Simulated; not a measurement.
**LaSe: pressure against volume**

How stiff is LaSe, and at what volume does the pressure vanish? The cell is scaled evenly, atoms carried along, and solved with LAPW, PAW and all-electron datasets made for the crystal.

Program: an electronic-structure code. Level of theory: DFT PBEsol, scalar-relativistic. These are calculated values, not measurements.

**1. The system as given**

The structure is cubic, space group Fm-3m (No. 225). Conventional cell: a = 6.048 Å, b = 6.048 Å, c = 6.048 Å, α = 90.00°, β = 90.00°, γ = 90.00°. Around La (site symmetry m-3m) lie 6 Se at 3.02 Å. Around Se (site symmetry m-3m) lie 6 La at 3.02 Å.

As a file:

```cif
data_structure
_symmetry_space_group_name_H-M 'P 1'
_symmetry_Int_Tables_number 1
_cell_length_a 4.2766
_cell_length_b 4.2766
_cell_length_c 4.2766
_cell_angle_alpha 60.000
_cell_angle_beta 60.000
_cell_angle_gamma 60.000
_cell_volume 55.31
loop_
_atom_site_label
_atom_site_type_symbol
_atom_site_fract_x
_atom_site_fract_y
_atom_site_fract_z
_atom_site_occupancy
La1 La 0.00000 0.00000 0.00000 1
Se1 Se 0.50000 0.50000 0.50000 1
```

Atoms are numbered in the order of the input: La1, Se2.

**2. Volume × 0.96, LAPW**

File input.yaml:

```yaml
crystal:
  lattice:
    - [0.0, 2.9831301251, 2.9831301251]
    - [2.9831301251, 0.0, 2.9831301251]
    - [2.9831301251, 2.9831301251, 0.0]
  atoms:
    - { symbol: La, position: [0.0, 0.0, 0.0] }
    - { symbol: Se, position: [0.5, 0.5, 0.5] }
kpoints:
  mp_grid: { grid: [7, 7, 7] }
  band_path:
    path:
      - [0.0, 0.0, 0.0]
      - [0.5, 0.0, 0.5]
      - [0.625, 0.25, 0.625]
      - [0.375, 0.375, 0.75]
      - [0.0, 0.0, 0.0]
      - [0.5, 0.5, 0.5]
      - [0.5, 0.25, 0.75]
      - [0.5, 0.0, 0.5]
    npoints: 5
scf:
  occupations: { method: fermi_dirac, width: 0.02 }
hamiltonian:
  xc: pbesol
  pseudopotentials: { kind: all_electron, lapw: { basis_error: 0.00025 } }
output:
  forces: true
  stress: true
  eigenvalues: true
```

Run with:

```
> dft run input.yaml --threads 1 --pin off --max-ram 3072MiB --backend cpu --events-out ev --progress --plain --runs-dir out
```

What it wrote, cut to the lines that bear on the results:

```text
LAPW: plane waves up to 7.443 Å⁻¹, error target 2.5e-4 eV per atom; small_component_spin mean_spin; Se in spheres of 1.472 Å, 24 of its electrons in bands, Dirac shells []; La in spheres of 1.512 Å, 29 of its electrons in bands, Dirac shells []
[...]
Pseudopotentials: kind: all_electron
Pseudopotential: La, LAPW, valence charge 29, Koelling and Harmon's equation, gaussian nucleus
Pseudopotential: Se, LAPW, valence charge 24, Koelling and Harmon's equation, gaussian nucleus
Functional definition: PBEsol
[...]
Crystal: 2 atoms, lattice volume = 53.094 Å³
Basis set: ecut = 211.0802455786043 eV, 339 PW (Γ), exchange–correlation at level 2
Bands: 32, of which v1, the nominal top of the filled ones, is band 27 counted from 1 (26 counted from 0)
Symmetry: 48 space group operations
Space group: Fm-3m (ITA 225), of the structure as read, at distance tolerance 3.8e-5 Å
k-points: 20 of 343
[...]
SCF iter   1: F=—  HF=-297104.316316 eV  |F-HF|=—  |Δ(HF+E_count)|=         —  Δρ=1.38e-2  dr2=1.95e-1  ethr=3.67e-4  ⟨swp⟩=2.4  Hψ=4061  notcnv=0
[...]
the basis was enlarged: its passes take 254.2 KiB over the memory plan, 1 of 1 planned eigensolver slots
[...]
SCF iter   9: F=-297104.253485 eV  HF=-297104.253485 eV  |F-HF|=2.88e-8  |Δ(HF+E_count)|=   1.20e-8  Δρ=7.01e-6  dr2=5.36e-8  ethr=4.58e-10  ⟨swp⟩=2.1  Hψ=1979  notcnv=0
[...]
NSCF: frozen V_eff on 36 k-points
SCF converged after 9 iterations
Free energy (F): -297104.253485 eV
[...]
E sigma→0 (E₀):  -297104.251967 eV
Entropy (-TS):   -0.003036 eV (-1.518 meV/atom)
Fermi energy:    15.139195 eV
[...]
--- Forces (eV/Å), atoms counted from 1 ---
  atom   1  La     0.00000000     0.00000000    -0.00000000
  atom   2  Se     0.00000000     0.00000000     0.00000000
[...]
--- Stress (GPa, compression-positive) ---
        2.253065       0.000000       0.000000
        0.000000       2.253065      -0.000000
        0.000000      -0.000000       2.253065
  P = ⅓ Tr σ = 2.2531 GPa (22.531 kbar)
--- Band table (eV; the first three rows and the last of 20) ---
[...]
```

It took 6.8 s on 1 thread of Intel Xeon 6975P-C (Granite Rapids), shared host; peak memory 0.34 GiB.

This run gives: pressure 2.25 GPa; no gap.

**3. Volume × 0.96, PAW**

File input.yaml:

```yaml
crystal:
  lattice:
    - [0.0, 2.9831301251, 2.9831301251]
    - [2.9831301251, 0.0, 2.9831301251]
    - [2.9831301251, 2.9831301251, 0.0]
  atoms:
    - { symbol: La, position: [0.0, 0.0, 0.0] }
    - { symbol: Se, position: [0.5, 0.5, 0.5] }
kpoints:
  mp_grid: { grid: [7, 7, 7] }
scf:
  occupations: { method: fermi_dirac, width: 0.02 }
hamiltonian:
  xc: pbesol
  pseudopotentials: { kind: paw }
output:
  forces: true
  stress: true
  eigenvalues: true
  efg: { contact_densities: true }
  write_density: true
  write_potential: true
  elf: true
  volumetric_format: npy
```

Run with:

```
> dft run input.yaml --threads 1 --pin off --max-ram 3072MiB --backend cpu --events-out ev --progress --plain --runs-dir out
```

What it wrote, cut to the lines that bear on the results:

```text
La: output.efg is read without spin–orbit coupling, which moves field gradients at and beside such atoms by some per cent and up to a factor of two; PAW files take it under magnetization.noncollinear and magnetization.spin_orbit
[...]
Pseudopotentials: kind: paw
Pseudopotential: La, paw, valence charge 11, recommended cutoff 420 eV (normal)
Pseudopotential: Se, paw, valence charge 16, recommended cutoff 420 eV (normal)
[... 1 set-up line as earlier in the session ...]
[...]
Crystal: 2 atoms, lattice volume = 53.094 Å³
Basis set: ecut = 420 eV, 1037 PW (Γ), exchange–correlation on 60×60×60 points (8 copies of the dense FFT grid, shifted against one another)
Bands: 18, of which v1, the nominal top of the filled ones, is band 14 counted from 1 (13 counted from 0)
[... 2 set-up lines as earlier in the session ...]
k-points: 20 of 343
[...]
  atom   1  La    -0.00000000     0.00000000     0.00000000
  atom   2  Se    -0.00000000    -0.00000000     0.00000000
[...]
--- Stress (GPa, compression-positive) ---
        2.226600       0.000000       0.000000
       -0.000000       2.226600       0.000000
       -0.000000      -0.000000       2.226600
  P = ⅓ Tr σ = 2.2266 GPa (22.266 kbar)
--- PAW observables at the nuclei: V_zz in 10²¹ V/m², potentials from the cell's mean, atoms counted from 1 ---
  atom   1  La V_zz =    +0.000000   η = 0.0000   by run symmetry: forbidden
            electrostatic potential = -9877.283421 V   contact ρ = 2244007.660956 e/Å³
  atom   2  Se V_zz =    -0.000000   η = 0.0000   by run symmetry: forbidden
            electrostatic potential = -4714.924511 V   contact ρ = 262387.934145 e/Å³
--- Band table (eV; the first three rows and the last of 20) ---
  k-point 0: bands = ["-35.8173", "-35.8173", "-35.8068", "-35.8068", "-35.8068", "-20.3807", "-3.9505", "-3.9505", "-3.9505", "-1.5421", "9.7587", "9.7587", "9.7587", "12.7615", "12.7615", "12.7615", "13.7304", "13.7304"]
[...]
```

Run time: 2.7 s. Hardware: 1 thread of Intel Xeon 6975P-C (Granite Rapids), shared host; peak memory 0.46 GiB.

Result: pressure 2.23 GPa; no gap.

**4. Volume × 0.96, crystal datasets**

input.yaml, as its differences from that of step 3:

```diff
@@ -14,3 +14,3 @@
   xc: pbesol
-  pseudopotentials: { kind: paw }
+  pseudopotentials: { kind: all_electron, datasets: crystal }
 output:
@@ -20,5 +20 @@
   efg: { contact_densities: true }
-  write_density: true
-  write_potential: true
-  elf: true
-  volumetric_format: npy
```

Run with:

```
> dft run input.yaml --threads 1 --pin off --max-ram 3072MiB --backend cpu --events-out ev --progress --plain --runs-dir out
```

What it wrote, cut to the lines that bear on the results:

```text
[...]
band count auto-derived: 22 (N_el = 17.0; filled up to band 9; 13 by the electrons, moments and atoms)
La: output.efg is read without spin–orbit coupling, which moves field gradients at and beside such atoms by some per cent and up to a factor of two; PAW files take it under magnetization.noncollinear and magnetization.spin_orbit
[...]
[... 1 set-up line as earlier in the session ...]
Pseudopotential: La, paw, valence charge 11, recommended cutoff 260 eV (normal), Koelling and Harmon's equation, gaussian nucleus
Pseudopotential: Se, paw, valence charge 16, recommended cutoff 260 eV (normal), Koelling and Harmon's equation, gaussian nucleus
[... 1 set-up line as earlier in the session ...]
[...]
Crystal: 2 atoms, lattice volume = 53.094 Å³
Basis set: ecut = 260 eV, 531 PW (Γ), exchange–correlation on 48×48×48 points (8 copies of the dense FFT grid, shifted against one another)
[...]
--- Stress (GPa, compression-positive) ---
        2.252216       0.000000       0.000000
        0.000000       2.252216       0.000000
        0.000000      -0.000000       2.252216
  P = ⅓ Tr σ = 2.2522 GPa (22.522 kbar)
  It holds what live shells' own plane waves past their cutoff add
--- PAW observables at the nuclei: V_zz in 10²¹ V/m², potentials from the cell's mean, atoms counted from 1 ---
  atom   1  La V_zz =    -0.000000   η = 0.0000   by run symmetry: forbidden
            electrostatic potential = -9875.019412 V   contact ρ = 2243556.343582 e/Å³
  atom   2  Se V_zz =    +0.000000   η = 0.0000   by run symmetry: forbidden
            electrostatic potential = -4713.259622 V   contact ρ = 262455.913517 e/Å³
--- Band table (eV; the first three rows and the last of 20) ---
  k-point 0: bands = ["-17.9994", "-1.5701", "-1.5701", "-1.5701", "0.8370", "12.1381", "12.1381", "12.1381", "15.1406", "15.1406", "15.1406", "16.1088", "16.1088", "16.3413", "16.3989", "17.0278", "17.0278", "17.0278", "17.5278", "17.5278"]
[...]
```

Wall time 3.8 s (1 thread of Intel Xeon 6975P-C (Granite Rapids), shared host); peak memory 0.52 GiB.

In short: pressure 2.25 GPa; no gap.

**5. Volume × 0.99, LAPW**

File input.yaml:

```yaml
crystal:
  lattice:
    - [0.0, 3.0138862121, 3.0138862121]
    - [3.0138862121, 0.0, 3.0138862121]
    - [3.0138862121, 3.0138862121, 0.0]
  atoms:
    - { symbol: La, position: [0.0, 0.0, 0.0] }
    - { symbol: Se, position: [0.5, 0.5, 0.5] }
kpoints:
  mp_grid: { grid: [7, 7, 7] }
  band_path:
    path:
      - [0.0, 0.0, 0.0]
      - [0.5, 0.0, 0.5]
      - [0.625, 0.25, 0.625]
      - [0.375, 0.375, 0.75]
      - [0.0, 0.0, 0.0]
      - [0.5, 0.5, 0.5]
      - [0.5, 0.25, 0.75]
      - [0.5, 0.0, 0.5]
    npoints: 5
scf:
  occupations: { method: fermi_dirac, width: 0.02 }
hamiltonian:
  xc: pbesol
  pseudopotentials: { kind: all_electron, lapw: { basis_error: 0.00025 } }
output:
  forces: true
  stress: true
  eigenvalues: true
```

Run with:

```
> dft run input.yaml --threads 1 --pin off --max-ram 3072MiB --backend cpu --events-out ev --progress --plain --runs-dir out
```

What it wrote, cut to the lines that bear on the results:

```text
LAPW: plane waves up to 7.350 Å⁻¹, error target 2.5e-4 eV per atom; small_component_spin mean_spin; Se in spheres of 1.485 Å, 24 of its electrons in bands, Dirac shells []; La in spheres of 1.529 Å, 29 of its electrons in bands, Dirac shells []
[...]
[... 4 set-up lines as earlier in the session ...]
[...]
Crystal: 2 atoms, lattice volume = 54.753 Å³
Basis set: ecut = 205.8105835831089 eV, 339 PW (Γ), exchange–correlation at level 2
Bands: 32, of which v1, the nominal top of the filled ones, is band 27 counted from 1 (26 counted from 0)
[... 2 set-up lines as earlier in the session ...]
k-points: 20 of 343
[...]
the basis was enlarged: its passes take 170.8 KiB over the memory plan, 1 of 1 planned eigensolver slots
[...]
SCF iter   9: F=-297104.263493 eV  HF=-297104.263493 eV  |F-HF|=2.29e-8  |Δ(HF+E_count)|=   5.13e-8  Δρ=6.80e-6  dr2=4.87e-8  ethr=4.50e-10  ⟨swp⟩=2.8  Hψ=1996  notcnv=0
[...]
NSCF: frozen V_eff on 36 k-points
SCF converged after 9 iterations
Free energy (F): -297104.263493 eV
[...]
E sigma→0 (E₀):  -297104.261860 eV
Entropy (-TS):   -0.003265 eV (-1.633 meV/atom)
Fermi energy:    14.649882 eV
[...]
--- Forces (eV/Å), atoms counted from 1 ---
  atom   1  La     0.00000000    -0.00000000     0.00000000
  atom   2  Se    -0.00000000     0.00000000     0.00000000
[...]
--- Stress (GPa, compression-positive) ---
       -0.249486       0.000000       0.000000
        0.000000      -0.249486      -0.000000
        0.000000      -0.000000      -0.249486
  P = ⅓ Tr σ = -0.2495 GPa (-2.495 kbar)
--- Band table (eV; the first three rows and the last of 20) ---
[...]
```

Run time: 6.4 s. Hardware: 1 thread of Intel Xeon 6975P-C (Granite Rapids), shared host; peak memory 0.33 GiB.

Read from it: pressure -0.25 GPa; no gap.

**6. Volume × 0.99, PAW**

File input.yaml:

```yaml
crystal:
  lattice:
    - [0.0, 3.0138862121, 3.0138862121]
    - [3.0138862121, 0.0, 3.0138862121]
    - [3.0138862121, 3.0138862121, 0.0]
  atoms:
    - { symbol: La, position: [0.0, 0.0, 0.0] }
    - { symbol: Se, position: [0.5, 0.5, 0.5] }
kpoints:
  mp_grid: { grid: [7, 7, 7] }
scf:
  occupations: { method: fermi_dirac, width: 0.02 }
hamiltonian:
  xc: pbesol
  pseudopotentials: { kind: paw }
output:
  forces: true
  stress: true
  eigenvalues: true
  efg: { contact_densities: true }
```

Run with:

```
> dft run input.yaml --threads 1 --pin off --max-ram 3072MiB --backend cpu --events-out ev --progress --plain --runs-dir out
```

What it wrote, cut to the lines that bear on the results:

```text
La: output.efg is read without spin–orbit coupling, which moves field gradients at and beside such atoms by some per cent and up to a factor of two; PAW files take it under magnetization.noncollinear and magnetization.spin_orbit
[...]
[... 4 set-up lines as earlier in the session ...]
[...]
Crystal: 2 atoms, lattice volume = 54.753 Å³
Basis set: ecut = 420 eV, 1067 PW (Γ), exchange–correlation on 60×60×60 points (8 copies of the dense FFT grid, shifted against one another)
Bands: 18, of which v1, the nominal top of the filled ones, is band 14 counted from 1 (13 counted from 0)
[... 2 set-up lines as earlier in the session ...]
k-points: 20 of 343
[...]
  atom   1  La    -0.00000000     0.00000000     0.00000000
  atom   2  Se     0.00000000    -0.00000000    -0.00000000
[...]
--- Stress (GPa, compression-positive) ---
       -0.273156      -0.000000       0.000000
        0.000000      -0.273156       0.000000
       -0.000000      -0.000000      -0.273156
  P = ⅓ Tr σ = -0.2732 GPa (-2.732 kbar)
--- PAW observables at the nuclei: V_zz in 10²¹ V/m², potentials from the cell's mean, atoms counted from 1 ---
  atom   1  La V_zz =    -0.000000   η = 0.0000   by run symmetry: forbidden
            electrostatic potential = -9876.636023 V   contact ρ = 2244006.568234 e/Å³
  atom   2  Se V_zz =    +0.000000   η = 0.0000   by run symmetry: forbidden
            electrostatic potential = -4714.408745 V   contact ρ = 262388.030502 e/Å³
--- Band table (eV; the first three rows and the last of 20) ---
  k-point 0: bands = ["-36.2418", "-36.2418", "-36.2321", "-36.2321", "-36.2321", "-20.8957", "-4.4675", "-4.4675", "-4.4675", "-1.9076", "9.3364", "9.3364", "9.3364", "12.3537", "12.3537", "12.3537", "13.2802", "13.2802"]
[...]
```

Wall time 2.3 s (1 thread of Intel Xeon 6975P-C (Granite Rapids), shared host); peak memory 0.45 GiB.

Read from it: pressure -0.27 GPa; no gap.

**7. Volume × 0.99, crystal datasets**

input.yaml, as its differences from that of step 6:

```diff
@@ -14,3 +14,3 @@
   xc: pbesol
-  pseudopotentials: { kind: paw }
+  pseudopotentials: { kind: all_electron, datasets: crystal }
 output:
```

Run with:

```
> dft run input.yaml --threads 1 --pin off --max-ram 3072MiB --backend cpu --events-out ev --progress --plain --runs-dir out
```

What it wrote, cut to the lines that bear on the results:

```text
[...]
band count auto-derived: 22 (N_el = 17.0; filled up to band 9; 13 by the electrons, moments and atoms)
La: output.efg is read without spin–orbit coupling, which moves field gradients at and beside such atoms by some per cent and up to a factor of two; PAW files take it under magnetization.noncollinear and magnetization.spin_orbit
[...]
[... 4 set-up lines as earlier in the session ...]
[...]
Crystal: 2 atoms, lattice volume = 54.753 Å³
Basis set: ecut = 260 eV, 531 PW (Γ), exchange–correlation on 48×48×48 points (8 copies of the dense FFT grid, shifted against one another)
[...]
--- Stress (GPa, compression-positive) ---
       -0.250399       0.000000       0.000000
        0.000000      -0.250399       0.000000
        0.000000       0.000000      -0.250399
  P = ⅓ Tr σ = -0.2504 GPa (-2.504 kbar)
  It holds what live shells' own plane waves past their cutoff add
--- PAW observables at the nuclei: V_zz in 10²¹ V/m², potentials from the cell's mean, atoms counted from 1 ---
  atom   1  La V_zz =    -0.000000   η = 0.0000   by run symmetry: forbidden
            electrostatic potential = -9874.380448 V   contact ρ = 2243555.211620 e/Å³
  atom   2  Se V_zz =    +0.000000   η = 0.0000   by run symmetry: forbidden
            electrostatic potential = -4712.747679 V   contact ρ = 262456.012537 e/Å³
--- Band table (eV; the first three rows and the last of 20) ---
  k-point 0: bands = ["-18.5863", "-2.1590", "-2.1590", "-2.1590", "0.4000", "11.6442", "11.6442", "11.6442", "14.6609", "14.6609", "14.6609", "15.5867", "15.5867", "15.7093", "15.7768", "16.4067", "16.4067", "16.4067", "16.8721", "16.8721"]
[...]
```

Wall time 3.7 s (1 thread of Intel Xeon 6975P-C (Granite Rapids), shared host); peak memory 0.51 GiB.

This run gives: pressure -0.25 GPa; no gap.

**8. Volume × 1.02, LAPW**

File input.yaml:

```yaml
crystal:
  lattice:
    - [0.0, 3.0440270737, 3.0440270737]
    - [3.0440270737, 0.0, 3.0440270737]
    - [3.0440270737, 3.0440270737, 0.0]
  atoms:
    - { symbol: La, position: [0.0, 0.0, 0.0] }
    - { symbol: Se, position: [0.5, 0.5, 0.5] }
kpoints:
  mp_grid: { grid: [7, 7, 7] }
  band_path:
    path:
      - [0.0, 0.0, 0.0]
      - [0.5, 0.0, 0.5]
      - [0.625, 0.25, 0.625]
      - [0.375, 0.375, 0.75]
      - [0.0, 0.0, 0.0]
      - [0.5, 0.5, 0.5]
      - [0.5, 0.25, 0.75]
      - [0.5, 0.0, 0.5]
    npoints: 5
scf:
  occupations: { method: fermi_dirac, width: 0.02 }
hamiltonian:
  xc: pbesol
  pseudopotentials: { kind: all_electron, lapw: { basis_error: 0.00025 } }
output:
  forces: true
  stress: true
  eigenvalues: true
```

Run with:

```
> dft run input.yaml --threads 1 --pin off --max-ram 3072MiB --backend cpu --events-out ev --progress --plain --runs-dir out
```

What it wrote, cut to the lines that bear on the results:

```text
LAPW: plane waves up to 7.261 Å⁻¹, error target 2.5e-4 eV per atom; small_component_spin mean_spin; Se in spheres of 1.497 Å, 24 of its electrons in bands, Dirac shells []; La in spheres of 1.547 Å, 29 of its electrons in bands, Dirac shells []
[...]
[... 4 set-up lines as earlier in the session ...]
[...]
Crystal: 2 atoms, lattice volume = 56.413 Å³
Basis set: ecut = 200.8646421851369 eV, 339 PW (Γ), exchange–correlation at level 2
Bands: 32, of which v1, the nominal top of the filled ones, is band 27 counted from 1 (26 counted from 0)
[... 2 set-up lines as earlier in the session ...]
k-points: 20 of 343
[...]
the basis was enlarged: its passes take 170.8 KiB over the memory plan, 1 of 1 planned eigensolver slots
[...]
SCF iter   9: F=-297104.249649 eV  HF=-297104.249649 eV  |F-HF|=1.69e-8  |Δ(HF+E_count)|=   7.87e-8  Δρ=6.57e-6  dr2=4.32e-8  ethr=4.74e-10  ⟨swp⟩=3.0  Hψ=2011  notcnv=0
[...]
NSCF: frozen V_eff on 36 k-points
SCF converged after 9 iterations
Free energy (F): -297104.249649 eV
[...]
E sigma→0 (E₀):  -297104.247914 eV
Entropy (-TS):   -0.003470 eV (-1.735 meV/atom)
Fermi energy:    14.186089 eV
[...]
--- Forces (eV/Å), atoms counted from 1 ---
  atom   1  La     0.00000000     0.00000000     0.00000000
  atom   2  Se    -0.00000000    -0.00000000     0.00000000
[...]
--- Stress (GPa, compression-positive) ---
       -2.363035       0.000000      -0.000000
        0.000000      -2.363035      -0.000000
       -0.000000      -0.000000      -2.363035
  P = ⅓ Tr σ = -2.3630 GPa (-23.630 kbar)
--- Band table (eV; the first three rows and the last of 20) ---
[...]
```

It took 6.5 s on 1 thread of Intel Xeon 6975P-C (Granite Rapids), shared host; peak memory 0.33 GiB.

Result: pressure -2.36 GPa; no gap.

**9. Volume × 1.02, PAW**

File input.yaml:

```yaml
crystal:
  lattice:
    - [0.0, 3.0440270737, 3.0440270737]
    - [3.0440270737, 0.0, 3.0440270737]
    - [3.0440270737, 3.0440270737, 0.0]
  atoms:
    - { symbol: La, position: [0.0, 0.0, 0.0] }
    - { symbol: Se, position: [0.5, 0.5, 0.5] }
kpoints:
  mp_grid: { grid: [7, 7, 7] }
scf:
  occupations: { method: fermi_dirac, width: 0.02 }
hamiltonian:
  xc: pbesol
  pseudopotentials: { kind: paw }
output:
  forces: true
  stress: true
  eigenvalues: true
  efg: { contact_densities: true }
  write_density: true
  write_potential: true
  elf: true
  volumetric_format: npy
```

Run with:

```
> dft run input.yaml --threads 1 --pin off --max-ram 3072MiB --backend cpu --events-out ev --progress --plain --runs-dir out
```

What it wrote, cut to the lines that bear on the results:

```text
La: output.efg is read without spin–orbit coupling, which moves field gradients at and beside such atoms by some per cent and up to a factor of two; PAW files take it under magnetization.noncollinear and magnetization.spin_orbit
[...]
[... 4 set-up lines as earlier in the session ...]
[...]
Crystal: 2 atoms, lattice volume = 56.413 Å³
Basis set: ecut = 420 eV, 1067 PW (Γ), exchange–correlation on 60×60×60 points (8 copies of the dense FFT grid, shifted against one another)
Bands: 18, of which v1, the nominal top of the filled ones, is band 14 counted from 1 (13 counted from 0)
[... 2 set-up lines as earlier in the session ...]
k-points: 20 of 343
[...]
  atom   1  La    -0.00000000     0.00000000    -0.00000000
  atom   2  Se     0.00000000    -0.00000000    -0.00000000
[...]
--- Stress (GPa, compression-positive) ---
       -2.383983       0.000000      -0.000000
        0.000000      -2.383983      -0.000000
        0.000000      -0.000000      -2.383983
  P = ⅓ Tr σ = -2.3840 GPa (-23.840 kbar)
--- PAW observables at the nuclei: V_zz in 10²¹ V/m², potentials from the cell's mean, atoms counted from 1 ---
  atom   1  La V_zz =    -0.000000   η = 0.0000   by run symmetry: forbidden
            electrostatic potential = -9876.025437 V   contact ρ = 2244005.490572 e/Å³
  atom   2  Se V_zz =    +0.000000   η = 0.0000   by run symmetry: forbidden
            electrostatic potential = -4713.923002 V   contact ρ = 262388.189801 e/Å³
--- Band table (eV; the first three rows and the last of 20) ---
  k-point 0: bands = ["-36.6421", "-36.6421", "-36.6331", "-36.6331", "-36.6331", "-21.3853", "-4.9580", "-4.9580", "-4.9580", "-2.2499", "8.9394", "8.9394", "8.9394", "11.9670", "11.9670", "11.9670", "12.8215", "12.8540"]
[...]
```

Run time: 2.5 s. Hardware: 1 thread of Intel Xeon 6975P-C (Granite Rapids), shared host; peak memory 0.47 GiB.

This run gives: pressure -2.38 GPa; no gap.

(Continued in part 2 of 2.)
